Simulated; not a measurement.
# GaN: shifting one sublattice

The task, for GaN: map the energy as every N atom is pushed off its site.

The COD entry's cell or inner coordinates are ideal or old and differ from later refinements, so a difference from it is no clean test against experiment.

Program: an electronic-structure code. Level of theory: DFT r2SCAN, scalar-relativistic, plane waves, PAW. These are calculated values, not measurements.

### 1 The system as given

The structure is hexagonal, space group P6_3mc (No. 186). The conventional cell has a = 3.180 Å, b = 3.180 Å, c = 5.166 Å, α = 90.00°, β = 90.00°, γ = 120.00°. Around Ga (site symmetry 3m) lie 4 N at 1.94 to 1.95 Å. N (site symmetry 3m) is surrounded by 4 Ga at 1.94 to 1.95 Å.

Structure file:

```cif
data_structure
_symmetry_space_group_name_H-M 'P 1'
_symmetry_Int_Tables_number 1
_cell_length_a 3.1800
_cell_length_b 3.1800
_cell_length_c 5.1660
_cell_angle_alpha 90.000
_cell_angle_beta 90.000
_cell_angle_gamma 120.000
_cell_volume 45.24
loop_
_atom_site_label
_atom_site_type_symbol
_atom_site_fract_x
_atom_site_fract_y
_atom_site_fract_z
_atom_site_occupancy
Ga1 Ga 0.33333 0.66667 0.00000 1
Ga2 Ga 0.66667 0.33333 0.50000 1
N1 N 0.33333 0.66667 0.37500 1
N2 N 0.66667 0.33333 0.87500 1
```

No relaxation comes first: the listed cell is the starting point.

### 2 The reference cell

The reference gives a free energy of -8352.6411 eV, pressure 0.79 GPa, largest force 0.142 eV/Å and gap on the mesh 2.37 eV. It was computed beforehand with the settings of the runs below.

### 3 Next: shifting one sublattice

Every N atom is moved by x along the Cartesian unit vector (0.707, -0.707, 0.000); the cell and all other atoms stay fixed. Forces below are components along that vector, summed over the moved atoms.

### 4 Point x = -0.500 Å

Input file input.yaml:

```yaml
crystal:
  lattice:
    - [3.1799996605, 0.0, 0.0]
    - [-1.5899998303, 2.75396049, 0.0]
    - [0.0, 0.0, 5.166]
  atoms:
    - { symbol: Ga, position: [0.3333333333, 0.6666666667, 0.0] }
    - { symbol: Ga, position: [0.6666666667, 0.3333333333, 0.5] }
    - { symbol: "N", position: [0.2863429996, 0.7950466459, 0.375] }
    - { symbol: "N", position: [0.6196763329, 0.4617133126, 0.875] }
basis:
  ecutwfc: 350.0
kpoints:
  mp_grid: { grid: [6, 6, 4] }
hamiltonian:
  xc: r2scan
scf:
  occupations: { method: gaussian, width: 0.05 }
output:
  forces: true
  stress: true
  eigenvalues: true
```

Launch:

```console
dft run input.yaml --threads 1 --pin off --max-ram 2560MiB --backend cpu --events-out ev --progress --plain --runs-dir out
```

What it wrote:

```text
Warning: basis.ecutwfc = 350 eV is below the records' recommended 500 eV, and the density's cutoff is lower with it unless basis.ecutrho_ratio is high enough to keep the records' density cutoff: compare with a run at a higher cutoff
Warning: RAYON_NUM_THREADS=1 ignored (pool sized by the plan → 1); use --threads N
Engine: dft, x86_64-unknown-linux-gnu
Pseudopotentials: kind: paw
Pseudopotential: Ga, paw, valence charge 13, recommended cutoff 500 eV (meta_gga), Ga.paw
Pseudopotential: N, paw, valence charge 5, recommended cutoff 500 eV (meta_gga), N.paw
Functional definition: r2SCAN
  parameter k0 = 0.174
  parameter k1 = 0.065
  parameter a1 = 4.9479
  exchange = r2scan_x(k0 = k0, k1 = k1, a1 = a1)
  correlation = r2scan_c
Crystal: 4 atoms, lattice volume = 45.242 Å³
Basis set: ecut = 350 eV, 687 PW (Γ), exchange–correlation on 80×80×128 points (64 copies of the dense FFT grid, shifted against one another)
Bands: 22, of which v1, the nominal top of the filled ones, is band 18 counted from 1 (17 counted from 0)
Symmetry: 1 space group operations
Space group: P1 (ITA 1), of the structure as read, at distance tolerance 3.6e-5 Å
k-points: 76 of 144 (time reversal used)
Non-local potential: Ga, projectors of the file, l = 0: 2, l = 1: 2, l = 2: 3, l = 3: 1
Non-local potential: N, projectors of the file, l = 0: 2, l = 1: 2, l = 2: 1
PAW form: soft (Blöchl's): semilocal exchange-correlation on the pseudo side does not see the compensation charge
PAW frozen core: Ga, regenerated for the run's functional (the file was generated under x = pbe(κ = 0.804, μ = 0.2195149727645171), c = pbe(β = 0.06672455060314922))
PAW frozen core: N, regenerated for the run's functional (the file was generated under x = pbe(κ = 0.804, μ = 0.2195149727645171), c = pbe(β = 0.06672455060314922))
PAW one-centre angular grid: Ga, 590 points (default); XC on 160 Gauss nodes
PAW one-centre angular grid: N, 302 points (default); XC on 160 Gauss nodes
Initial density: superposition of atomic densities (neutral atoms: chi_scale 0, normalization atom), corrected by the library's trained network
Initial wavefunctions: pseudopotential atomic-orbital guess
Functional: x = r2scan, c = r2scan; τ floored in thin density (d = 2e-4 eV/Å³)
SCF iter   1: F=—  HF=-8348.601028 eV  |F-HF|=—  |Δ(HF+E_count)|=         —  Δρ=1.32e-2  dr2=3.19e-2  dr2_τ=2.83e-1  ethr=1.77e-3  ⟨swp⟩=5.4  Hψ=6970  notcnv=0
preconditioner: auto → Resta (q_TF=auto, 2.626 Å⁻¹)  ε∞=4.6  [insulator: Δε(μ)=2.062 eV  Ē_g=17.518 eV  σ=0.050 eV  W_gap=1.00  n_scr=22 (ndim 8)  ℏωp=33.1 eV  f_vac=0.001  D(μ)=0.00/eV (n_scr^D=0)  ε∞_Penn≈4.6]
SCF iter   2: F=—  HF=-8348.663255 eV  |F-HF|=—  |Δ(HF+E_count)|=   6.22e-2  Δρ=6.28e-3  dr2=1.08e-2  dr2_τ=5.00e-4  ethr=8.87e-5  ⟨swp⟩=2.0  Hψ=3952  notcnv=0
SCF iter   3: F=—  HF=-8348.662351 eV  |F-HF|=—  |Δ(HF+E_count)|=   9.03e-4  Δρ=3.63e-3  dr2=2.67e-3  dr2_τ=1.52e-4  ethr=3.01e-5  ⟨swp⟩=2.1  Hψ=3006  notcnv=0
SCF iter   4: F=—  HF=-8348.662297 eV  |F-HF|=—  |Δ(HF+E_count)|=   5.46e-5  Δρ=3.44e-4  dr2=4.71e-5  dr2_τ=1.27e-5  ethr=7.42e-6  ⟨swp⟩=2.0  Hψ=2510  notcnv=0
SCF iter   5: F=—  HF=-8348.662319 eV  |F-HF|=—  |Δ(HF+E_count)|=   2.23e-5  Δρ=1.68e-4  dr2=7.66e-6  dr2_τ=7.58e-7  ethr=1.31e-7  ⟨swp⟩=2.3  Hψ=3052  notcnv=0
SCF iter   6: F=—  HF=-8348.662323 eV  |F-HF|=—  |Δ(HF+E_count)|=   4.03e-6  Δρ=5.65e-5  dr2=1.64e-6  dr2_τ=2.12e-7  ethr=2.13e-8  ⟨swp⟩=2.0  Hψ=2764  notcnv=0
SCF iter   7: F=-8348.662323 eV  HF=-8348.662323 eV  |F-HF|=7.10e-9  |Δ(HF+E_count)|=   2.89e-7  Δρ=1.59e-5  dr2=9.42e-8  dr2_τ=9.32e-9  ethr=2.78e-10  ⟨swp⟩=3.1  Hψ=6868  notcnv=0
SCF 1 converged in 7 iterations: F = -8348.662323 eV  dr2 = 9.42e-8
SCF converged after 7 iterations
Free energy (F): -8348.662323 eV
Harris-Foulkes:  -8348.662323 eV  (|F-HF|=7.10e-9)
Internal energy: -8348.662323 eV  (E = F + TS)
E sigma→0 (E₀):  -8348.662323 eV
Fermi energy:    10.895371 eV
--- Per-component energies (eV) ---
  E_band       = -37.441572
  E_kinetic    = 502.129064
  E_local      = -3966.598979  (includes V_loc(G=0)·N_el)
  E_nonlocal   = 949.729740
  E_hartree    = 1822.705191
  E_xc         = -246.599583
  E_vxc        = -291.519617  (∫ρ·V_xc dr)
  E_paw        = -4268.299599  (= ΣΔE_a)
  E_vpaw       = -892.584100  (= ΣTr[D̂ρ^β])
  E_aug_tail   = 0.003299  (compensation charges beyond the density's cutoff)
  E_vtau       = 15.994897  (kinetic-family band-sum trace: ∫τ·v_τ [+ j·A + Jᵃ·Aᵃ] dr)
  E_ewald      = -3140.366187
  E_core_change = -1.365269  (= ΣΔE_core)
  E_smearing   = -0.000000  (= −TS)
  E_closure    = -0.000000  (closes the sum)
  Σ components = -8348.662323   (vs F -8348.662323, Δ=0.00e0)
--- Forces (eV/Å), atoms counted from 1 ---
  atom   1  Ga   -13.96866613     6.71513068     6.70774636
  atom   2  Ga    -0.02597476     6.07587848     2.84951908
  atom   3  N     -0.18839306    -6.09563731    -2.87914077
  atom   4  N     14.18300938    -6.69542028    -6.67818141
  max |Σ_I F_I| component: 5.67e-5 eV/Å
--- Stress (GPa, compression-positive) ---
       48.874967     -16.646232     -24.757515
      -16.646238      33.743006      21.857596
      -24.757528      21.857587      12.678280
  P = ⅓ Tr σ = 31.7654 GPa (317.654 kbar)
--- Band table (eV; the first three rows and the last of 76) ---
  k-point 0: bands = ["-8.2388", "-7.1674", "-4.8344", "-4.7783", "-4.7395", "-4.6278", "-4.5298", "-4.4689", "-4.3786", "-4.3647", "-4.2887", "-2.7941", "2.4504", "7.7112", "8.2353", "9.6051", "9.7876", "9.8412", "11.9496", "14.1661", "18.9155", "19.8294"]
  k-point 1: bands = ["-8.1197", "-7.2573", "-4.8363", "-4.7928", "-4.7120", "-4.6199", "-4.5366", "-4.4619", "-4.3829", "-4.3705", "-4.2013", "-3.2303", "3.4212", "7.4709", "8.0112", "8.7300", "9.6955", "9.7834", "13.1522", "14.3647", "18.4528", "19.5879"]
  k-point 2: bands = ["-7.9579", "-7.3910", "-4.8335", "-4.8099", "-4.6856", "-4.6124", "-4.5409", "-4.4515", "-4.3900", "-4.3784", "-3.9172", "-3.8137", "5.4080", "5.5955", "7.9084", "8.5608", "9.6537", "9.7669", "14.2905", "14.4190", "18.0664", "18.3948"]
  k-point 75: bands = ["-7.4631", "-6.9625", "-4.8115", "-4.6380", "-4.6255", "-4.5330", "-4.4888", "-4.4414", "-4.3990", "-4.3105", "-2.6970", "-2.5191", "2.1384", "3.7386", "6.8883", "7.4437", "8.0192", "8.0484", "13.7935", "14.8614", "16.9945", "18.6486"]
```

Wall time 14 s (1 thread of Intel Xeon at 2.70GHz, shared host); peak memory 0.42 GiB.

### 5 x = 0.375 Å

Edit input.yaml of step 4 so:

```diff
@@ -8,4 +8,4 @@
     - { symbol: Ga, position: [0.6666666667, 0.3333333333, 0.5] }
-    - { symbol: "N", position: [0.2863429996, 0.7950466459, 0.375] }
-    - { symbol: "N", position: [0.6196763329, 0.4617133126, 0.875] }
+    - { symbol: "N", position: [0.3685760836, 0.5703816822, 0.375] }
+    - { symbol: "N", position: [0.701909417, 0.2370483489, 0.875] }
 basis:
```

Launch:

```console
dft run input.yaml --threads 1 --pin off --max-ram 2560MiB --backend cpu --events-out ev --progress --plain --runs-dir out
```

What it wrote:

```text
Warning: basis.ecutwfc = 350 eV is below the records' recommended 500 eV, and the density's cutoff is lower with it unless basis.ecutrho_ratio is high enough to keep the records' density cutoff: compare with a run at a higher cutoff
Warning: RAYON_NUM_THREADS=1 ignored (pool sized by the plan → 1); use --threads N
[... 10 set-up lines as earlier in the session ...]
Crystal: 4 atoms, lattice volume = 45.242 Å³
Basis set: ecut = 350 eV, 687 PW (Γ), exchange–correlation on 80×80×128 points (64 copies of the dense FFT grid, shifted against one another)
Bands: 22, of which v1, the nominal top of the filled ones, is band 18 counted from 1 (17 counted from 0)
[... 2 set-up lines as earlier in the session ...]
k-points: 76 of 144 (time reversal used)
[... 10 set-up lines as earlier in the session ...]
SCF iter   1: F=—  HF=-8350.516594 eV  |F-HF|=—  |Δ(HF+E_count)|=         —  Δρ=1.31e-2  dr2=2.88e-2  dr2_τ=2.38e-1  ethr=1.77e-3  ⟨swp⟩=5.4  Hψ=6861  notcnv=0
preconditioner: auto → Resta (q_TF=auto, 2.626 Å⁻¹)  ε∞=4.6  [insulator: Δε(μ)=2.033 eV  Ē_g=17.544 eV  σ=0.050 eV  W_gap=1.00  n_scr=22 (ndim 8)  ℏωp=33.1 eV  f_vac=0.003  D(μ)=0.00/eV (n_scr^D=0)  ε∞_Penn≈4.6]
SCF iter   2: F=—  HF=-8350.582589 eV  |F-HF|=—  |Δ(HF+E_count)|=   6.60e-2  Δρ=6.28e-3  dr2=1.08e-2  dr2_τ=4.94e-4  ethr=7.99e-5  ⟨swp⟩=2.0  Hψ=3952  notcnv=0
SCF iter   3: F=—  HF=-8350.581826 eV  |F-HF|=—  |Δ(HF+E_count)|=   7.63e-4  Δρ=3.71e-3  dr2=2.71e-3  dr2_τ=1.49e-4  ethr=3.01e-5  ⟨swp⟩=2.1  Hψ=2904  notcnv=0
SCF iter   4: F=—  HF=-8350.581817 eV  |F-HF|=—  |Δ(HF+E_count)|=   9.73e-6  Δρ=3.07e-4  dr2=2.91e-5  dr2_τ=9.43e-6  ethr=7.54e-6  ⟨swp⟩=2.0  Hψ=2839  notcnv=0
SCF iter   5: F=—  HF=-8350.581834 eV  |F-HF|=—  |Δ(HF+E_count)|=   1.75e-5  Δρ=1.44e-4  dr2=4.97e-6  dr2_τ=5.00e-7  ethr=8.09e-8  ⟨swp⟩=2.0  Hψ=3013  notcnv=0
SCF iter   6: F=—  HF=-8350.581838 eV  |F-HF|=—  |Δ(HF+E_count)|=   3.72e-6  Δρ=4.22e-5  dr2=8.48e-7  dr2_τ=5.91e-8  ethr=1.38e-8  ⟨swp⟩=2.3  Hψ=2392  notcnv=0
SCF iter   7: F=-8350.581838 eV  HF=-8350.581838 eV  |F-HF|=2.55e-8  |Δ(HF+E_count)|=   1.27e-7  Δρ=1.13e-5  dr2=5.02e-8  dr2_τ=8.02e-9  ethr=2.78e-10  ⟨swp⟩=3.0  Hψ=6901  notcnv=0
SCF 1 converged in 7 iterations: F = -8350.581838 eV  dr2 = 5.02e-8
SCF converged after 7 iterations
Free energy (F): -8350.581838 eV
Harris-Foulkes:  -8350.581838 eV  (|F-HF|=2.55e-8)
Internal energy: -8350.581838 eV  (E = F + TS)
E sigma→0 (E₀):  -8350.581838 eV
Fermi energy:    10.917713 eV
--- Per-component energies (eV) ---
  E_band       = -32.769548
  E_kinetic    = 499.492211
  E_local      = -3934.571589  (includes V_loc(G=0)·N_el)
  E_nonlocal   = 949.932511
  E_hartree    = 1811.611905
  E_xc         = -245.467179
  E_vxc        = -289.935109  (∫ρ·V_xc dr)
  E_paw        = -4270.467396  (= ΣΔE_a)
  E_vpaw       = -896.782925  (= ΣTr[D̂ρ^β])
  E_aug_tail   = 0.003211  (compensation charges beyond the density's cutoff)
  E_vtau       = 15.868822  (kinetic-family band-sum trace: ∫τ·v_τ [+ j·A + Jᵃ·Aᵃ] dr)
  E_ewald      = -3159.750242
  E_core_change = -1.365269  (= ΣΔE_core)
  E_smearing   = -0.000000  (= −TS)
  E_closure    = -0.000000  (closes the sum)
  Σ components = -8350.581838   (vs F -8350.581838, Δ=0.00e0)
--- Forces (eV/Å), atoms counted from 1 ---
  atom   1  Ga     0.79328149    -4.14513551     1.67818000
  atom   2  Ga     7.94435717    -4.32174436     3.14610560
  atom   3  N     -8.08799022     4.31565936    -3.13506082
  atom   4  N     -0.64961596     4.15121256    -1.68924245
  max |Σ_I F_I| component: 3.25e-5 eV/Å
--- Stress (GPa, compression-positive) ---
       25.196934      -9.755599      14.546955
       -9.755597      20.523684     -13.904592
       14.546952     -13.904597       6.292012
  P = ⅓ Tr σ = 17.3375 GPa (173.375 kbar)
--- Band table (eV; the first three rows and the last of 76) ---
  k-point 0: bands = ["-7.7881", "-6.7784", "-4.5941", "-4.5737", "-4.5066", "-4.4928", "-4.3136", "-4.2819", "-4.2687", "-4.2012", "-4.1793", "-2.7696", "2.3882", "7.9534", "8.2304", "9.5253", "9.7870", "9.8775", "11.9580", "14.2538", "19.1806", "19.8756"]
  k-point 1: bands = ["-7.6337", "-6.8885", "-4.6052", "-4.5699", "-4.5106", "-4.4809", "-4.3186", "-4.2651", "-4.2142", "-4.1891", "-4.1781", "-3.2313", "3.3988", "7.6749", "8.1393", "8.5749", "9.7229", "9.7593", "13.1705", "14.4214", "18.7029", "19.5914"]
  k-point 2: bands = ["-7.3618", "-7.1173", "-4.6116", "-4.5787", "-4.5033", "-4.4754", "-4.2981", "-4.2395", "-4.2324", "-4.2055", "-3.8987", "-3.8420", "5.4899", "5.5967", "8.1348", "8.4711", "9.6642", "9.7117", "14.3454", "14.4085", "18.2778", "18.4842"]
  k-point 75: bands = ["-6.8337", "-6.6275", "-4.5581", "-4.4624", "-4.4398", "-4.3160", "-4.2966", "-4.2334", "-4.1997", "-4.1589", "-2.6880", "-2.5706", "2.1594", "3.5979", "7.0504", "7.4710", "7.8884", "7.9685", "13.9733", "14.8307", "17.2451", "18.5904"]
```

It took 16 s on 1 thread of Intel Xeon at 2.70GHz, shared host; peak memory 0.42 GiB.

### 6 At x = -0.250 Å

Edit input.yaml of step 5 so:

```diff
@@ -8,4 +8,4 @@
     - { symbol: Ga, position: [0.6666666667, 0.3333333333, 0.5] }
-    - { symbol: "N", position: [0.3685760836, 0.5703816822, 0.375] }
-    - { symbol: "N", position: [0.701909417, 0.2370483489, 0.875] }
+    - { symbol: "N", position: [0.3098381665, 0.7308566563, 0.375] }
+    - { symbol: "N", position: [0.6431714998, 0.397523323, 0.875] }
 basis:
```

Launch:

```console
dft run input.yaml --threads 1 --pin off --max-ram 2560MiB --backend cpu --events-out ev --progress --plain --runs-dir out
```

What it wrote:

```text
[... 36 lines left out ...]
SCF 1 converged in 7 iterations: F = -8351.779612 eV  dr2 = 8.04e-8
SCF converged after 7 iterations
Free energy (F): -8351.779612 eV
Harris-Foulkes:  -8351.779612 eV  (|F-HF|=5.35e-8)
Internal energy: -8351.779612 eV  (E = F + TS)
E sigma→0 (E₀):  -8351.779612 eV
Fermi energy:    10.895259 eV
--- Per-component energies (eV) ---
  E_band       = -29.484877
  E_kinetic    = 497.574343
  E_local      = -3912.177925  (includes V_loc(G=0)·N_el)
  E_nonlocal   = 950.344514
  E_hartree    = 1803.886424
  E_xc         = -244.668119
  E_vxc        = -288.826797  (∫ρ·V_xc dr)
  E_paw        = -4272.124854  (= ΣΔE_a)
  E_vpaw       = -899.966690  (= ΣTr[D̂ρ^β])
  E_aug_tail   = 0.003196  (compensation charges beyond the density's cutoff)
  E_vtau       = 15.787002  (kinetic-family band-sum trace: ∫τ·v_τ [+ j·A + Jᵃ·Aᵃ] dr)
  E_ewald      = -3173.251922
  E_core_change = -1.365269  (= ΣΔE_core)
  E_smearing   = -0.000000  (= −TS)
  E_closure    = -0.000000  (closes the sum)
  Σ components = -8351.779612   (vs F -8351.779612, Δ=0.00e0)
--- Forces (eV/Å), atoms counted from 1 ---
  atom   1  Ga    -4.06078841     2.56521278     1.14166163
  atom   2  Ga    -1.07025675     2.52884439     0.73359124
  atom   3  N      0.99833906    -2.52999140    -0.73616722
  atom   4  N      4.13266114    -2.56403024    -1.13909055
  max |Σ_I F_I| component: 4.50e-5 eV/Å
--- Stress (GPa, compression-positive) ---
       10.611674      -4.493269      -8.155153
       -4.493273       9.672627       8.070363
       -8.155151       8.070366       3.451941
  P = ⅓ Tr σ = 7.9121 GPa (79.121 kbar)
--- Band table (eV; the first three rows and the last of 76) ---
  k-point 0: bands = ["-7.5029", "-6.4956", "-4.4501", "-4.4331", "-4.3777", "-4.3423", "-4.2693", "-4.1515", "-4.1389", "-4.0522", "-4.0377", "-2.7654", "2.3466", "8.2045", "8.3181", "9.4483", "9.7220", "9.8346", "11.9559", "14.3407", "19.4103", "19.9717"]
  k-point 1: bands = ["-7.3326", "-6.6031", "-4.4572", "-4.4335", "-4.3734", "-4.3476", "-4.2231", "-4.1216", "-4.1195", "-4.0642", "-4.0473", "-3.2535", "3.3898", "7.8799", "8.3340", "8.5026", "9.6396", "9.6581", "13.1671", "14.4760", "18.9461", "19.6695"]
  k-point 2: bands = ["-6.9734", "-6.8999", "-4.4647", "-4.4351", "-4.3714", "-4.3541", "-4.1173", "-4.0987", "-4.0857", "-4.0713", "-3.9100", "-3.8898", "5.5662", "5.6047", "8.4088", "8.5324", "9.5495", "9.5534", "14.3688", "14.3894", "18.5244", "18.6242"]
  k-point 75: bands = ["-6.4584", "-6.3417", "-4.3880", "-4.3341", "-4.2934", "-4.1879", "-4.1615", "-4.0830", "-4.0413", "-4.0296", "-2.6896", "-2.6223", "2.3020", "3.3911", "7.2249", "7.5010", "7.7699", "7.8605", "14.1516", "14.7514", "17.5206", "18.4790"]
```

It took 15 s on 1 thread of Intel Xeon at 2.70GHz, shared host; peak memory 0.42 GiB.

### 7 At x = 0.125 Å

Edit input.yaml of step 6 so:

```diff
@@ -8,4 +8,4 @@
     - { symbol: Ga, position: [0.6666666667, 0.3333333333, 0.5] }
-    - { symbol: "N", position: [0.3098381665, 0.7308566563, 0.375] }
-    - { symbol: "N", position: [0.6431714998, 0.397523323, 0.875] }
+    - { symbol: "N", position: [0.3450809168, 0.6345716719, 0.375] }
+    - { symbol: "N", position: [0.6784142501, 0.3012383385, 0.875] }
 basis:
```

Launch:

```console
dft run input.yaml --threads 1 --pin off --max-ram 2560MiB --backend cpu --events-out ev --progress --plain --runs-dir out
```

What it wrote:

```text
[... 36 lines left out ...]
SCF 1 converged in 7 iterations: F = -8352.433545 eV  dr2 = 3.76e-8
SCF converged after 7 iterations
Free energy (F): -8352.433545 eV
Harris-Foulkes:  -8352.433545 eV  (|F-HF|=9.31e-9)
Internal energy: -8352.433545 eV  (E = F + TS)
E sigma→0 (E₀):  -8352.433545 eV
Fermi energy:    10.831832 eV
--- Per-component energies (eV) ---
  E_band       = -27.528198
  E_kinetic    = 496.441947
  E_local      = -3898.964373  (includes V_loc(G=0)·N_el)
  E_nonlocal   = 950.647370
  E_hartree    = 1799.331975
  E_xc         = -244.207732
  E_vxc        = -288.196386  (∫ρ·V_xc dr)
  E_paw        = -4273.117700  (= ΣΔE_a)
  E_vpaw       = -901.860260  (= ΣTr[D̂ρ^β])
  E_aug_tail   = 0.003122  (compensation charges beyond the density's cutoff)
  E_vtau       = 15.742165  (kinetic-family band-sum trace: ∫τ·v_τ [+ j·A + Jᵃ·Aᵃ] dr)
  E_ewald      = -3181.202887
  E_core_change = -1.365269  (= ΣΔE_core)
  E_smearing   = -0.000000  (= −TS)
  E_closure    = -0.000000  (closes the sum)
  Σ components = -8352.433545   (vs F -8352.433545, Δ=0.00e0)
--- Forces (eV/Å), atoms counted from 1 ---
  atom   1  Ga     0.83013621    -1.18678905     0.09480185
  atom   2  Ga     1.54741145    -1.18948781     0.14361518
  atom   3  N     -1.56664532     1.18943765    -0.14341436
  atom   4  N     -0.81091920     1.18685181    -0.09507193
  max |Σ_I F_I| component: 6.93e-5 eV/Å
--- Stress (GPa, compression-positive) ---
        2.635610      -1.137304       3.671892
       -1.137302       2.574286      -3.669084
        3.671892      -3.669080       2.373305
  P = ⅓ Tr σ = 2.5277 GPa (25.277 kbar)
--- Band table (eV; the first three rows and the last of 76) ---
  k-point 0: bands = ["-7.3421", "-6.3376", "-4.3633", "-4.3369", "-4.3015", "-4.2652", "-4.2536", "-4.0552", "-4.0513", "-3.9546", "-3.9506", "-2.7725", "2.3233", "8.4049", "8.4309", "9.4452", "9.6271", "9.7103", "11.9534", "14.4064", "19.5475", "20.1066"]
  k-point 1: bands = ["-7.1652", "-6.4369", "-4.3538", "-4.3353", "-4.2857", "-4.2710", "-4.2354", "-4.0347", "-4.0319", "-3.9654", "-3.9606", "-3.2833", "3.3871", "7.9959", "8.5377", "8.5650", "9.4937", "9.5066", "13.1584", "14.5177", "19.1193", "19.8220"]
  k-point 2: bands = ["-6.7663", "-6.7570", "-4.3445", "-4.3324", "-4.2948", "-4.2844", "-4.0114", "-4.0070", "-3.9949", "-3.9881", "-3.9439", "-3.9402", "5.6100", "5.6153", "8.7121", "8.7346", "9.3134", "9.3189", "14.3744", "14.3771", "18.7441", "18.7633"]
  k-point 75: bands = ["-6.2485", "-6.1762", "-4.2852", "-4.2590", "-4.1813", "-4.1199", "-4.0579", "-4.0055", "-3.9584", "-3.9437", "-2.6929", "-2.6623", "2.5415", "3.1281", "7.4002", "7.5389", "7.6710", "7.7259", "14.3251", "14.6339", "17.8035", "18.3040"]
```

It took 15 s on 1 thread of Intel Xeon at 2.70GHz, shared host; peak memory 0.42 GiB.

[end of part 1 of 2]
